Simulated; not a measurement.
**Zr: response to strain**

Zr is deformed so: equal xx and yy strain of +1 %. What stress and forces result, by LAPW, PAW and all-electron datasets made for the crystal?

Program: an electronic-structure code. Level of theory: DFT PBEsol, scalar-relativistic. These are calculated values, not measurements.

### 1 The starting structure

The structure is cubic, space group Im-3m (No. 229). The conventional cell has a = 3.620 Å, b = 3.620 Å, c = 3.620 Å, α = 90.00°, β = 90.00°, γ = 90.00°. Around Zr (site symmetry m-3m) lie 8 Zr at 3.14 Å.

Coordinates:

```xyz
1
Lattice="-1.8100 1.8100 1.8100 1.8100 -1.8100 1.8100 1.8100 1.8100 -1.8100" Properties=species:S:1:pos:R:3 pbc="T T T"
Zr    0.0000    0.0000    0.0000
```

### 2 The deformed structure

Space group Im-3m before, I4/mmm after.

### 3 All-electron LAPW

File input.yaml:

```yaml
crystal:
  lattice:
    - [-1.8281, 1.8281, 1.81]
    - [1.8281, -1.8281, 1.81]
    - [1.8281, 1.8281, -1.81]
  atoms:
    - { symbol: Zr, position: [0.0, 0.0, 0.0] }
kpoints:
  mp_grid: { grid: [14, 14, 14] }
  band_path:
    path:
      - [0.0, 0.0, 0.0]
      - [0.0, 0.0, 0.5]
      - [-0.5, 0.5, 0.5]
      - [0.0, 0.0, 0.0]
      - [0.4950740124, 0.4950740124, -0.4950740124]
      - [-0.4950740124, 0.5049259876, 0.4950740124]
      - [-0.5, 0.5, 0.5]
      - [0.0, 0.0, 0.5]
      - [0.25, 0.25, 0.25]
    npoints: 5
scf:
  occupations: { method: fermi_dirac, width: 0.08 }
hamiltonian:
  xc: pbesol
  pseudopotentials: { kind: all_electron, lapw: { basis_error: 0.0005 } }
output:
  forces: true
  stress: true
  eigenvalues: true
```

Started as:

```
> dft run input.yaml --threads 1 --pin off --max-ram 3072MiB --backend cpu --events-out ev --progress --plain --runs-dir out
```

The log of the run, shortened:

```text
LAPW: plane waves up to 7.041 Å⁻¹, error target 5.0e-4 eV per atom; small_component_spin mean_spin; Zr in spheres of 1.578 Å, 22 of its electrons in bands, Dirac shells []
[...]
Pseudopotentials: kind: all_electron
Pseudopotential: Zr, LAPW, valence charge 22, Koelling and Harmon's equation, gaussian nucleus
Functional definition: PBEsol
[...]
Crystal: 1 atoms, lattice volume = 24.196 Å³
Basis set: ecut = 188.8568642385068 eV, 141 PW (Γ), exchange–correlation at level 2
Bands: 15, of which v1, the nominal top of the filled ones, is band 11 counted from 1 (10 counted from 0)
Symmetry: 16 space group operations
Space group: I4/mmm (ITA 139), of the structure as read, at distance tolerance 2.9e-5 Å
k-points: 244 of 2744
[...]
SCF iter   1: F=—  HF=-97871.896140 eV  |F-HF|=—  |Δ(HF+E_count)|=         —  Δρ=1.41e-2  dr2=4.37e-2  ethr=1.96e-4  ⟨swp⟩=2.9  Hψ=25266  notcnv=0
[...]
the basis was enlarged: its passes take 170.1 KiB over the memory plan, 1 of 1 planned eigensolver slots
[...]
SCF iter   7: F=-97871.818355 eV  HF=-97871.818355 eV  |F-HF|=1.31e-9  |Δ(HF+E_count)|=   7.33e-8  Δρ=7.96e-6  dr2=9.97e-9  ethr=6.80e-9  ⟨swp⟩=2.0  Hψ=10885  notcnv=0
[...]
NSCF: frozen V_eff on 41 k-points
SCF converged after 7 iterations
Free energy (F): -97871.818355 eV
[...]
E sigma→0 (E₀):  -97871.797119 eV
Entropy (-TS):   -0.042472 eV (-42.472 meV/atom)
Fermi energy:    14.680576 eV
[...]
--- Forces (eV/Å), atoms counted from 1 ---
  atom   1  Zr     0.00000000     0.00000000    -0.00000000
[...]
--- Stress (GPa, compression-positive) ---
       -7.984262       0.000000       0.000000
        0.000000      -7.984262       0.000000
        0.000000       0.000000      -8.096059
  P = ⅓ Tr σ = -8.0215 GPa (-80.215 kbar)
--- Band table (eV; the first three rows and the last of 244) ---
  k-point 0: bands = ["-153.8077", "-153.8076", "-153.8049", "-153.8049", "-153.8042", "-33.7850", "-11.3721", "-11.3721", "-11.3713", "9.3676", "15.7134", "15.8065", "15.8065", "18.0943", "18.2196"]
[...]
```

It took 13 s on 1 thread of Arm Neoverse V2, shared host; peak memory 0.37 GiB.

Read from it: pressure -8.02 GPa; no gap.

### 4 PAW with frozen cores

File input.yaml:

```yaml
crystal:
  lattice:
    - [-1.8281, 1.8281, 1.81]
    - [1.8281, -1.8281, 1.81]
    - [1.8281, 1.8281, -1.81]
  atoms:
    - { symbol: Zr, position: [0.0, 0.0, 0.0] }
kpoints:
  mp_grid: { grid: [14, 14, 14] }
scf:
  occupations: { method: fermi_dirac, width: 0.08 }
hamiltonian:
  xc: pbesol
  pseudopotentials: { kind: paw }
output:
  forces: true
  stress: true
  eigenvalues: true
  efg: { contact_densities: true }
```

Started as:

```
> dft run input.yaml --threads 1 --pin off --max-ram 3072MiB --backend cpu --events-out ev --progress --plain --runs-dir out
```

The log of the run, shortened:

```text
Zr: output.efg is read without spin–orbit coupling, which moves field gradients at and beside such atoms by some per cent and up to a factor of two; PAW files take it under magnetization.noncollinear and magnetization.spin_orbit
[...]
Pseudopotentials: kind: paw
Pseudopotential: Zr, paw, valence charge 12, recommended cutoff 420 eV (normal)
Functional definition: PBEsol
[...]
Crystal: 1 atoms, lattice volume = 24.196 Å³
Basis set: ecut = 420 eV, 459 PW (Γ), exchange–correlation on 48×48×48 points (8 copies of the dense FFT grid, shifted against one another)
Bands: 10, of which v1, the nominal top of the filled ones, is band 6 counted from 1 (5 counted from 0)
Symmetry: 16 space group operations
Space group: I4/mmm (ITA 139), of the structure as read, at distance tolerance 2.9e-5 Å
k-points: 244 of 2744
[...]
SCF converged after 6 iterations
Free energy (F): -4128.525336 eV
[...]
E sigma→0 (E₀):  -4128.504102 eV
Entropy (-TS):   -0.042467 eV (-42.467 meV/atom)
Fermi energy:    12.979678 eV
[...]
--- Forces (eV/Å), atoms counted from 1 ---
  atom   1  Zr    -0.00000000    -0.00000000    -0.00000000
[...]
--- Stress (GPa, compression-positive) ---
       -8.005617       0.000000      -0.000000
        0.000000      -8.005617      -0.000000
        0.000000       0.000000      -8.117587
  P = ⅓ Tr σ = -8.0429 GPa (-80.429 kbar)
--- PAW observables at the nuclei: V_zz in 10²¹ V/m², potentials from the cell's mean, atoms counted from 1 ---
  atom   1  Zr V_zz =    +0.055892   η = 0.0000   by run symmetry: allowed
            electrostatic potential = -5927.402767 V   contact ρ = 489726.465908 e/Å³
--- Band table (eV; the first three rows and the last of 244) ---
  k-point 0: bands = ["-35.4873", "-13.0739", "-13.0739", "-13.0731", "7.6668", "14.0125", "14.1057", "14.1057", "16.3931", "16.5184"]
[...]
```

Run time: 3.5 s. Hardware: 1 thread of Arm Neoverse V2, shared host; peak memory 0.37 GiB.

Result: pressure -8.04 GPa; no gap; Vzz Zr 0.06 (η = 0.00) (10²¹ V/m²).

### 5 Datasets made for this crystal

Edit input.yaml of step 4 so:

```diff
@@ -13,3 +13,3 @@
   xc: pbesol
-  pseudopotentials: { kind: paw }
+  pseudopotentials: { kind: all_electron, datasets: crystal }
 output:
```

Started as:

```
> dft run input.yaml --threads 1 --pin off --max-ram 3072MiB --backend cpu --events-out ev --progress --plain --runs-dir out
```

The log of the run, shortened:

```text
[...]
band count auto-derived: 11 (N_el = 12.0; filled up to band 6; 10 by the electrons, moments and atoms)
Zr: output.efg is read without spin–orbit coupling, which moves field gradients at and beside such atoms by some per cent and up to a factor of two; PAW files take it under magnetization.noncollinear and magnetization.spin_orbit
[...]
Pseudopotentials: kind: all_electron
Pseudopotential: Zr, paw, valence charge 12, recommended cutoff 220 eV (normal), Koelling and Harmon's equation, gaussian nucleus
Functional definition: PBEsol
[...]
Crystal: 1 atoms, lattice volume = 24.196 Å³
Basis set: ecut = 220 eV, 177 PW (Γ), exchange–correlation on 32×32×32 points (8 copies of the dense FFT grid, shifted against one another)
Bands: 11, of which v1, the nominal top of the filled ones, is band 6 counted from 1 (5 counted from 0)
Symmetry: 16 space group operations
[...]
In the spheres:  the bands' charges fall short by 2.8e-6 e at most (sound up to 1e-3)
Fermi energy:    14.680602 eV
[...]
  The terms above E_closure are by the made datasets' own strengths, without shells solved beside the bands.
--- Forces (eV/Å), atoms counted from 1 ---
  atom   1  Zr     0.00000000     0.00000000     0.00000000
[...]
--- Stress (GPa, compression-positive) ---
       -7.983901       0.000000       0.000000
        0.000000      -7.983901       0.000000
        0.000000       0.000000      -8.095762
  P = ⅓ Tr σ = -8.0212 GPa (-80.212 kbar)
--- PAW observables at the nuclei: V_zz in 10²¹ V/m², potentials from the cell's mean, atoms counted from 1 ---
  atom   1  Zr V_zz =    +0.055111   η = 0.0000   by run symmetry: allowed
            electrostatic potential = -5925.539830 V   contact ρ = 489788.791944 e/Å³
--- Band table (eV; the first three rows and the last of 244) ---
  k-point 0: bands = ["-33.7848", "-11.3719", "-11.3719", "-11.3712", "9.3676", "15.7134", "15.8066", "15.8066", "18.0943"]
[...]
```

Run time: 7.1 s. Hardware: 1 thread of Arm Neoverse V2, shared host; peak memory 0.37 GiB.

This run gives: pressure -8.02 GPa; no gap; Vzz Zr 0.06 (η = 0.00) (10²¹ V/m²).

### 6 Side by side

Stress (GPa, compression positive):

```csv
method,xx,yy,zz,yz,xz,xy
LAPW,-7.98,-7.98,-8.10,0.00,0.00,0.00
PAW,-8.01,-8.01,-8.12,0.00,0.00,0.00
crystal datasets,-7.98,-7.98,-8.10,0.00,0.00,0.00
```

```
          method  pressure (GPa)  Vzz Zr (10²¹ V/m²)  SCF cycles, all passes
            LAPW           -8.02                   –                       7
             PAW           -8.04                0.06                       6
crystal datasets           -8.02                0.06                       6
```

### 7 Summary of results

```
                                 quantity                                              value
                                 pressure  LAPW -8.02, PAW -8.04, crystal datasets -8.02 GPa
largest shear or deviatoric stress (LAPW)                                           0.07 GPa
```

**Reading.** The largest part of the stress beyond the pressure is 0.07 GPa in size, in the zz component. No run of the undeformed cell stands beside it, so the pressure holds what the given cell had before the change. PAW: stress within 0.02 GPa of LAPW. Crystal datasets: stress within 0.01 GPa of LAPW.
